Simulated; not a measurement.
# Sn2Pt: one candidate structure, part 2 of 2

Aim: relax Sn2Pt from this start, structure reported for this formula (Fm-3m, No. 225), and see where it ends.

DFT PBE, scalar-relativistic, plane waves, PAW. Earlier steps stand in the parts before.

## 4. Full relaxation

The COD entry's cell or inner coordinates are ideal or old and differ from later refinements, so a difference from it is no clean test against experiment.

The input, input.yaml:

```yaml
crystal:
  lattice:
    - [0.0, 3.2830015213, 3.2830015213]
    - [3.2830015213, 0.0, 3.2830015213]
    - [3.2830015213, 3.2830015213, 0.0]
  atoms:
    - { symbol: Sn, position: [0.25, 0.25, 0.25] }
    - { symbol: Sn, position: [0.75, 0.75, 0.75] }
    - { symbol: Pt, position: [0.0, 0.0, 0.0] }
basis:
  ecutwfc: 420
kpoints:
  mp_grid: { grid: [12, 12, 12] }
hamiltonian:
  xc: pbe
scf:
  occupations: { method: gaussian, width: 0.1 }
output:
  forces: true
  stress: true
  eigenvalues: true
relax:
  adjacent_minimum: "off"
  f_tol: 0.01
  max_steps: 80
  cell: { stress_tol: 0.05 }
```

On the command line:

```console
$ dft run input.yaml --threads 1 --pin off --max-ram 2560MiB --backend cpu --events-out ev --progress --plain --runs-dir out
```

The log of the run:

```text
Warning: RAYON_NUM_THREADS=1 ignored (pool sized by the plan → 1); use --threads N
Engine: dft, aarch64-unknown-linux-gnu
Pseudopotentials: kind: paw
Pseudopotential: Sn, paw, valence charge 14, recommended cutoff 420 eV (normal), Sn.paw
Pseudopotential: Pt, paw, valence charge 18, recommended cutoff 420 eV (normal), Pt.paw
Functional definition: PBE
  parameter kappa = 0.804
  parameter beta = 0.06672455060314922
  exchange = pbe_x(kappa = kappa, mu = beta*pi^2/3)
  correlation = pbe_c(beta = beta)
Crystal: 3 atoms, lattice volume = 70.769 Å³
Basis set: ecut = 420 eV, 1411 PW (Γ), exchange–correlation on 64×64×64 points (8 copies of the dense FFT grid, shifted against one another)
Bands: 28, of which v1, the nominal top of the filled ones, is band 23 counted from 1 (22 counted from 0)
Symmetry: 48 space group operations
Space group: Fm-3m (ITA 225), of the structure as read, at distance tolerance 4.1e-5 Å
k-points: 72 of 1728
Non-local potential: Sn, projectors of the file, l = 0: 2, l = 1: 2, l = 2: 2, l = 3: 2
Non-local potential: Pt, projectors of the file, l = 0: 3, l = 1: 2, l = 2: 2, l = 3: 1
PAW form: soft (Blöchl's): semilocal exchange-correlation on the pseudo side does not see the compensation charge
PAW one-centre angular grid: Sn, 590 points (default); XC on 64 Gauss nodes
PAW one-centre angular grid: Pt, 590 points (default); XC on 64 Gauss nodes
Initial density: superposition of atomic densities (neutral atoms: chi_scale 0, normalization atom), corrected by the library's trained network
Initial wavefunctions: pseudopotential atomic-orbital guess
Functional: x = pbe(κ = 0.804, μ = 0.2195149727645171), c = pbe(β = 0.06672455060314922)
SCF iter   1: F=—  HF=-24572.768870 eV  |F-HF|=—  |Δ(HF+E_count)|=         —  Δρ=4.50e-3  dr2=2.98e-2  ethr=1.77e-3  ⟨swp⟩=6.3  Hψ=8641  notcnv=0
preconditioner: auto → LDOS  [metal: Δε(μ)=0.029 eV  Ē_g=16.838 eV  σ=0.100 eV  W_gap=0.16  n_scr=14 (ndim 8)  ℏωp=27.2 eV  f_vac=0.049  D(μ)=1.50/eV (n_scr^D=14)  β→1.0]
SCF iter   2: F=—  HF=-24572.764424 eV  |F-HF|=—  |Δ(HF+E_count)|=   4.45e-3  Δρ=2.62e-3  dr2=5.09e-3  ethr=6.47e-5  ⟨swp⟩=2.0  Hψ=3283  notcnv=0  defer=13
SCF iter   3: F=—  HF=-24572.763521 eV  |F-HF|=—  |Δ(HF+E_count)|=   9.03e-4  Δρ=6.42e-4  dr2=3.73e-4  ethr=1.11e-5  ⟨swp⟩=2.0  Hψ=3541  notcnv=0  defer=13
SCF iter   4: F=—  HF=-24572.763455 eV  |F-HF|=—  |Δ(HF+E_count)|=   6.61e-5  Δρ=7.73e-5  dr2=7.42e-6  ethr=8.12e-7  ⟨swp⟩=2.1  Hψ=2482  notcnv=0  defer=13
SCF iter   5: F=—  HF=-24572.763456 eV  |F-HF|=—  |Δ(HF+E_count)|=   1.20e-6  Δρ=2.39e-5  dr2=2.70e-7  ethr=1.61e-8  ⟨swp⟩=2.0  Hψ=3340  notcnv=0  defer=13
SCF iter   6: F=-24572.763456 eV  HF=-24572.763456 eV  |F-HF|=3.63e-9  |Δ(HF+E_count)|=   4.85e-8  Δρ=3.85e-6  dr2=9.20e-9  ethr=2.17e-10  ⟨swp⟩=7.2  Hψ=8905  notcnv=0
SCF 1 converged in 6 iterations: F = -24572.763456 eV  dr2 = 9.20e-9
relax step   1: F+E_penalty+E_count = -24572.76345608 eV  Δ(F+E_penalty+E_count) = +0.000e0 eV  max|allowed force component| = 3.701e-17 eV/Å  Δτ_max = 0.0000 Å  P = -0.528 GPa  Ω = 70.769 Å³  (6 SCF iters, dr2 threshold 1.00e-7 eV, accepted)
Crystal: 3 atoms, lattice volume = 69.856 Å³
Basis set: ecut = 420 eV, 1363 PW (Γ), exchange–correlation on 64×64×64 points (8 copies of the dense FFT grid, shifted against one another)
Initial density: handed on by an earlier stage of this run
Initial wavefunctions: those handed on with the density
iter 1 solved again at ethr=4.27e-6 eV; its pass at ethr=3.10e-3 eV (dr2=1.97e-3 eV) is discarded
SCF iter   1: F=—  HF=-24572.763775 eV  |F-HF|=—  |Δ(HF+E_count)|=         —  Δρ=1.30e-3  dr2=1.78e-3  ethr=4.27e-6  ⟨swp⟩=1.3  Hψ=9942  notcnv=0
preconditioner: auto → LDOS  [metal: Δε(μ)=0.065 eV  Ē_g=16.914 eV  σ=0.100 eV  W_gap=0.34  n_scr=14 (ndim 8)  ℏωp=27.4 eV  f_vac=0.047  D(μ)=1.30/eV (n_scr^D=8)  β→1.0]
SCF iter   2: F=—  HF=-24572.763644 eV  |F-HF|=—  |Δ(HF+E_count)|=   1.31e-4  Δρ=9.64e-4  dr2=8.08e-4  ethr=3.87e-6  ⟨swp⟩=2.0  Hψ=2546  notcnv=0
SCF iter   3: F=—  HF=-24572.763493 eV  |F-HF|=—  |Δ(HF+E_count)|=   1.50e-4  Δρ=1.30e-4  dr2=1.50e-5  ethr=1.76e-6  ⟨swp⟩=2.0  Hψ=3434  notcnv=0
SCF iter   4: F=—  HF=-24572.763491 eV  |F-HF|=—  |Δ(HF+E_count)|=   2.42e-6  Δρ=1.93e-5  dr2=3.14e-7  ethr=3.25e-8  ⟨swp⟩=2.0  Hψ=2623  notcnv=0
SCF iter   5: F=-24572.763491 eV  HF=-24572.763491 eV  |F-HF|=2.62e-8  |Δ(HF+E_count)|=   1.32e-7  Δρ=7.19e-6  dr2=2.71e-8  ethr=6.52e-10  ⟨swp⟩=5.7  Hψ=8267  notcnv=0
SCF 2 converged in 5 iterations: F = -24572.763491 eV  dr2 = 2.71e-8
relax step   2: F+E_penalty+E_count = -24572.76349113 eV  Δ(F+E_penalty+E_count) = -3.505e-5 eV  max|allowed force component| = 7.401e-17 eV/Å  Δτ_max = 0.0000 Å  P = +0.660 GPa  Ω = 69.856 Å³  energy of the carried Pulay correction = +3.616e-4 eV  (5 SCF iters, dr2 threshold 3.00e-7 eV, rejected (line search))
Crystal: 3 atoms, lattice volume = 70.360 Å³
iter 1 solved again at ethr=1.03e-6 eV; its pass at ethr=3.10e-3 eV (dr2=4.75e-4 eV) is discarded
SCF iter   1: F=—  HF=-24572.764392 eV  |F-HF|=—  |Δ(HF+E_count)|=         —  Δρ=7.23e-4  dr2=5.60e-4  ethr=1.03e-6  ⟨swp⟩=2.0  Hψ=9807  notcnv=0
preconditioner: auto → LDOS  [metal: Δε(μ)=0.011 eV  Ē_g=16.876 eV  σ=0.100 eV  W_gap=0.06  n_scr=14 (ndim 8)  ℏωp=27.3 eV  f_vac=0.047  D(μ)=1.39/eV (n_scr^D=8)  β→1.0]
SCF iter   2: F=—  HF=-24572.764347 eV  |F-HF|=—  |Δ(HF+E_count)|=   4.51e-5  Δρ=4.98e-4  dr2=2.08e-4  ethr=1.03e-6  ⟨swp⟩=2.0  Hψ=3584  notcnv=0
SCF iter   3: F=—  HF=-24572.764308 eV  |F-HF|=—  |Δ(HF+E_count)|=   3.91e-5  Δρ=7.18e-5  dr2=4.72e-6  ethr=4.52e-7  ⟨swp⟩=2.0  Hψ=3516  notcnv=0
SCF iter   4: F=—  HF=-24572.764307 eV  |F-HF|=—  |Δ(HF+E_count)|=   1.21e-6  Δρ=1.09e-5  dr2=1.12e-7  ethr=1.03e-8  ⟨swp⟩=2.0  Hψ=2539  notcnv=0
SCF iter   5: F=—  HF=-24572.764307 eV  |F-HF|=—  |Δ(HF+E_count)|=   4.05e-7  Δρ=4.35e-6  dr2=9.89e-9  ethr=2.44e-10  ⟨swp⟩=2.0  Hψ=3392  notcnv=0
SCF iter   6: F=—  HF=-24572.764307 eV  |F-HF|=—  |Δ(HF+E_count)|=   4.29e-9  Δρ=6.08e-7  dr2=1.05e-10  ethr=2.15e-11  ⟨swp⟩=2.0  Hψ=3375  notcnv=0
SCF iter   7: F=-24572.764307 eV  HF=-24572.764307 eV  |F-HF|=3.64e-12  |Δ(HF+E_count)|=  1.06e-10  Δρ=5.79e-8  dr2=2.51e-12  ethr=1.00e-12  ⟨swp⟩=6.1  Hψ=8672  notcnv=0
SCF 3 converged in 7 iterations: F = -24572.764307 eV  dr2 = 2.51e-12
relax step   3: F+E_penalty+E_count = -24572.76430749 eV  Δ(F+E_penalty+E_count) = -8.514e-4 eV  max|allowed force component| = 1.025e-16 eV/Å  Δτ_max = 0.0000 Å  P = -0.009 GPa  Ω = 70.360 Å³  energy of the carried Pulay correction = +1.613e-4 eV  (7 SCF iters, accepted)
Initial wavefunctions: pseudopotential atomic-orbital guess (no wavefunctions were taken with the density)
iter 1 solved again at ethr=2.93e-8 eV; its pass at ethr=3.10e-3 eV (dr2=1.35e-5 eV) is discarded
SCF iter   1: F=—  HF=-24572.764144 eV  |F-HF|=—  |Δ(HF+E_count)|=         —  Δρ=9.94e-6  dr2=1.17e-8  ethr=2.93e-8  ⟨swp⟩=4.1  Hψ=14575  notcnv=0
preconditioner: auto → LDOS  [metal: Δε(μ)=0.056 eV  Ē_g=16.876 eV  σ=0.100 eV  W_gap=0.29  n_scr=14 (ndim 8)  ℏωp=27.3 eV  f_vac=0.047  D(μ)=1.38/eV (n_scr^D=8)  β→1.0]
SCF iter   2: F=—  HF=-24572.764145 eV  |F-HF|=—  |Δ(HF+E_count)|=   6.66e-7  Δρ=2.53e-6  dr2=2.33e-9  ethr=2.54e-11  ⟨swp⟩=2.4  Hψ=3735  notcnv=0
SCF iter   3: F=—  HF=-24572.764145 eV  |F-HF|=—  |Δ(HF+E_count)|=   1.29e-9  Δρ=5.55e-7  dr2=1.80e-10  ethr=5.07e-12  ⟨swp⟩=2.0  Hψ=3391  notcnv=0
SCF iter   4: F=-24572.764145 eV  HF=-24572.764145 eV  |F-HF|=7.28e-12  |Δ(HF+E_count)|=  8.00e-11  Δρ=8.12e-8  dr2=3.39e-12  ethr=1.00e-12  ⟨swp⟩=6.9  Hψ=10006  notcnv=0
SCF 4 converged in 4 iterations: F = -24572.764145 eV  dr2 = 3.39e-12
relax step   4: F+E_penalty+E_count = -24572.76414488 eV  Δ(F+E_penalty+E_count) = +1.626e-4 eV  max|allowed force component| = 8.404e-17 eV/Å  Δτ_max = 0.0000 Å  P = -0.008 GPa  Ω = 70.360 Å³  stress off target by 8.12e-3 GPa  SCF on the basis re-selected at this cell (its energy is not comparable with the rows above)  (4 SCF iters)
basis re-selected at this cell: Δ(F+E_penalty+E_count) = +1.626e-4 eV, ΔP = +0.001 GPa vs the last step (what re-selecting the basis moved, of the pressure what is left beyond the Pulay correction that the steps carried, after the strain that the cell walked since its last selection, with what the two solves' SCF thresholds leave and, on support functions, any second-order correction that the steps lacked; it is no measure of the basis error at this ecutwfc). This SCF's stress stands 8.12e-3 GPa from its target on what of the cell is left free (relax.cell.stress_tol is 5.00e-2 GPa) and its largest allowed force component is 8.40e-17 eV/Å (relax.f_tol is 1.00e-2 eV/Å): within both
SCF converged after 4 iterations
Free energy (F): -24572.764145 eV
Harris-Foulkes:  -24572.764145 eV  (|F-HF|=7.28e-12)
Internal energy: -24572.757252 eV  (E = F + TS)
E sigma→0 (E₀):  -24572.760698 eV
Entropy (-TS):   -0.006893 eV (-2.298 meV/atom)
Fermi energy:    13.510945 eV
--- Per-component energies (eV) ---
  E_band       = -407.772539
  E_kinetic    = 1012.448640
  E_local      = -3943.234650  (includes V_loc(G=0)·N_el)
  E_nonlocal   = 135.094319
  E_hartree    = 1943.752063
  E_xc         = -1027.060282
  E_vxc        = -495.404630  (∫ρ·V_xc dr)
  E_paw        = -17729.737970  (= ΣΔE_a)
  E_vpaw       = -1004.180497  (= ΣTr[D̂ρ^β])
  E_aug_tail   = 0.000185  (compensation charges beyond the density's cutoff)
  E_ewald      = -4964.019556
  E_smearing   = -0.006893  (= −TS)
  E_closure    = -0.000000  (closes the sum)
  Σ components = -24572.764145   (vs F -24572.764145, Δ=0.00e0)
--- Forces (eV/Å), atoms counted from 1 ---
  atom   1  Sn     0.00000000     0.00000000     0.00000000
  atom   2  Sn    -0.00000000    -0.00000000    -0.00000000
  atom   3  Pt    -0.00000000    -0.00000000    -0.00000000
  max |Σ_I F_I| component: 1.85e-17 eV/Å
--- Stress (GPa, compression-positive) ---
       -0.008116       0.000000       0.000000
        0.000000      -0.008116       0.000000
        0.000000       0.000000      -0.008116
  P = ⅓ Tr σ = -0.0081 GPa (-0.081 kbar)
--- Band table (eV; the first three rows and the last of 72) ---
  k-point 0: bands = ["-85.2324", "-39.4656", "-39.4656", "-39.4656", "-8.3380", "-8.3380", "-8.2522", "-8.2522", "-8.2522", "-8.1343", "-8.1343", "-8.1343", "-8.0377", "-8.0377", "2.1992", "8.5703", "8.5703", "8.5703", "10.1339", "10.1339", "10.3992", "15.7994", "15.7994", "15.7994", "16.1760", "16.1760", "16.1760", "17.5455"]
  k-point 1: bands = ["-85.2324", "-39.4656", "-39.4656", "-39.4656", "-8.3330", "-8.3330", "-8.2513", "-8.2501", "-8.2501", "-8.1362", "-8.1362", "-8.1356", "-8.0429", "-8.0429", "2.2774", "8.2662", "8.6043", "8.6043", "10.1164", "10.1164", "10.7174", "14.6050", "15.3455", "15.3455", "16.4156", "16.4258", "16.4258", "17.4201"]
  k-point 2: bands = ["-85.2324", "-39.4657", "-39.4656", "-39.4656", "-8.3182", "-8.3182", "-8.2482", "-8.2439", "-8.2439", "-8.1417", "-8.1417", "-8.1399", "-8.0584", "-8.0584", "2.5095", "7.6671", "8.6974", "8.6974", "10.0767", "10.0767", "11.2556", "13.3007", "14.7043", "14.7043", "16.1044", "16.4791", "16.4791", "17.5514"]
  k-point 71: bands = ["-85.2324", "-39.4659", "-39.4659", "-39.4657", "-8.2693", "-8.2693", "-8.2389", "-8.2244", "-8.1884", "-8.1884", "-8.1640", "-8.1523", "-8.1099", "-8.1099", "5.6210", "5.6210", "7.6145", "8.4626", "9.8619", "10.0622", "10.0622", "10.2480", "11.4494", "15.5305", "15.5305", "17.6836", "18.6066", "19.6686"]
--- Relaxed structure (3 steps of the walk, 2 accepted, 1 SCFs on fresh bases) ---
  F+E_penalty+E_count = -24572.76414488 eV   max|allowed force component| = 8.404e-17 eV/Å   (the final SCF, on the basis selected at the relaxed cell)
  cell:  # Å, volume = 70.3601 Å³
    - [1.0190744065791179e-34, 3.2766664467859714, 3.2766664467859714]
    - [3.2766664467859714, 9.55382256167923e-35, 3.2766664467859714]
    - [3.2766664467859714, 3.2766664467859714, -6.369215041119487e-36]
  atoms:
    - { symbol: Sn, position: [0.24999999999999997, 0.24999999999999997, 0.24999999999999997] }
    - { symbol: Sn, position: [0.7499999999999999, 0.7499999999999999, 0.7499999999999999] }
    - { symbol: Pt, position: [-3.2520921138168834e-35, 3.192257183556796e-35, 3.231722775856003e-35] }
```

It took 36 s on 1 thread of Arm Neoverse V1, shared host; peak memory 0.42 GiB.

The steps of the relaxation:

| step | E - E(step 1) (eV/cell) | largest force component (eV/Å) | pressure (GPa) | volume (Å³) |
| --- | --- | --- | --- | --- |
| 1 | 0.0000 | 0.0000 | -0.53 | 70.77 |
| 2 | 0.0000 | 0.0000 | 0.66 | 69.86 |
| 3 | -0.0009 | 0.0000 | -0.01 | 70.36 |
| 4 | -0.0007 | 0.0000 | -0.01 | 70.36 |

Step 1 is the start. Step 4 repeats the geometry before it on a plane-wave basis chosen anew for that cell, so its energy need not be comparable with the rows above. Step 2 was tried and not accepted.

Lengths and angles in the start's conventional setting:

|  | before | after | change |
| --- | --- | --- | --- |
| a (Å) | 6.566 | 6.553 | -0.2 % |
| b (Å) | 6.566 | 6.553 | -0.2 % |
| c (Å) | 6.566 | 6.553 | -0.2 % |
| volume (Å³/atom) | 23.59 | 23.45 | -0.6 % |
| shortest distance (Å) | 2.843 | 2.838 | -0.2 % |
| space group (0.01 Å) | Fm-3m | Fm-3m | same |

The run keeps the 48 symmetry operations of the start, so it could not have lowered the symmetry.

## 5. Changing settings: pseudopotentials.kind nc, n_extra_bands 16

The input, input.yaml:

```yaml
crystal:
  lattice:
    - [0.0, 3.2766664468, 3.2766664468]
    - [3.2766664468, 0.0, 3.2766664468]
    - [3.2766664468, 3.2766664468, 0.0]
  atoms:
    - { symbol: Sn, position: [0.25, 0.25, 0.25] }
    - { symbol: Sn, position: [0.75, 0.75, 0.75] }
    - { symbol: Pt, position: [0.0, 0.0, 0.0] }
basis:
  ecutwfc: 420
kpoints:
  mp_grid: { grid: [12, 12, 12] }
hamiltonian:
  xc: pbe
  pseudopotentials: { kind: nc }
scf:
  occupations: { method: gaussian, width: 0.1 }
  n_extra_bands: 16
output:
  forces: true
  eigenvalues: true
  stress: true
```

On the command line:

```console
$ dft run input.yaml --threads 1 --pin off --max-ram 2560MiB --backend cpu --events-out ev --progress --plain --runs-dir out
```

The log of the run, cut to the lines that bear on the results:

```text
Warning: basis.ecutwfc = 420 eV is below the records' recommended 1142.878222 eV, and the density's cutoff is lower with it unless basis.ecutrho_ratio is high enough to keep the records' density cutoff: compare with a run at a higher cutoff
Warning: RAYON_NUM_THREADS=1 ignored (pool sized by the plan → 1); use --threads N
scf.n_extra_bands = 16 over 23 filled bands (N_el = 46.0): the run solves 39 bands
[...]
Pseudopotentials: kind: nc
Pseudopotential: Sn, nc, valence charge 14, recommended cutoff 979.609905 eV (normal), Sn.nc.paw
Pseudopotential: Pt, nc, valence charge 18, recommended cutoff 1142.878222 eV (normal), Pt.nc.paw
[... 1 set-up line as earlier in the session ...]
[...]
Crystal: 3 atoms, lattice volume = 70.360 Å³
Basis set: ecut = 420 eV, 1363 PW (Γ), exchange–correlation on 64×64×64 points (8 copies of the dense FFT grid, shifted against one another)
Bands: 39, of which v1, the nominal top of the filled ones, is band 23 counted from 1 (22 counted from 0)
[... 2 set-up lines as earlier in the session ...]
k-points: 72 of 1728
[...]
SCF iter   1: F=—  HF=-7853.003901 eV  |F-HF|=—  |Δ(HF+E_count)|=         —  Δρ=2.98e-1  dr2=2.43e1  ethr=3.10e-3  ⟨swp⟩=12.7  Hψ=23757  notcnv=0  defer=362
[...]
SCF iter   7: F=-7842.598673 eV  HF=-7842.598673 eV  |F-HF|=5.47e-9  |Δ(HF+E_count)|=   1.15e-6  Δρ=5.96e-6  dr2=1.01e-8  ethr=2.17e-10  ⟨swp⟩=24.1  Hψ=34593  notcnv=0
[...]
SCF converged after 7 iterations
Free energy (F): -7842.598673 eV
[...]
E sigma→0 (E₀):  -7842.595446 eV
Entropy (-TS):   -0.006454 eV (-2.151 meV/atom)
Fermi energy:    13.608586 eV
[...]
--- Forces (eV/Å), atoms counted from 1 ---
  atom   1  Sn     0.00000000    -0.00000000     0.00000000
  atom   2  Sn     0.00000000    -0.00000000     0.00000000
  atom   3  Pt    -0.00000000     0.00000000     0.00000000
[...]
--- Stress (GPa, compression-positive) ---
       -1.963944      -0.000000       0.000000
       -0.000000      -1.963944       0.000000
       -0.000000       0.000000      -1.963944
  P = ⅓ Tr σ = -1.9639 GPa (-19.639 kbar)
--- Band table (eV; the first three rows and the last of 72) ---
[...]
```

Wall time 20 s (1 thread of Arm Neoverse V1, shared host); peak memory 0.34 GiB.

| run | ending | energy change | pressure (GPa) | gap (eV) | force (eV/Å) | cycles | time |
| --- | --- | --- | --- | --- | --- | --- | --- |
| step 4 | converged | - | 0.0 | 0.00 | 0.00 | - | 36 s |
| variant | converged | not comparable | -2.0 | 0.00 | 0.00 | 7 | 20 s |

A change of potentials puts the total energy on another scale; the pressure goes from 0.0 to -2.0 GPa. The cutoff is far under what these potentials recommend, so these values carry a basis error that can be large.

## 6. Results

What follows sums up all 2 parts. Changes of volume or cell count from the first structure of part 1.

Formation energies count from the elements, computed with the same settings in runs not shown here.

| quantity | value |
| --- | --- |
| cell (conventional) | a = 6.553 Å, b = 6.553 Å, c = 6.553 Å, α = 90.00°, β = 90.00°, γ = 90.00° |
| space group | Fm-3m (No. 225) |
| volume | 23.45 Å³/atom |
| gap on the mesh | none (metal) |
| formation energy from the elements | -0.439 eV/atom |

The space group stayed Fm-3m, and from the first guess the volume went from 22.10 to 23.45 Å³/atom. With -0.44 eV/atom it lies under the elements, which doesn't yet make it stable against other compounds of them. Spin-orbit coupling is left out for Pt.
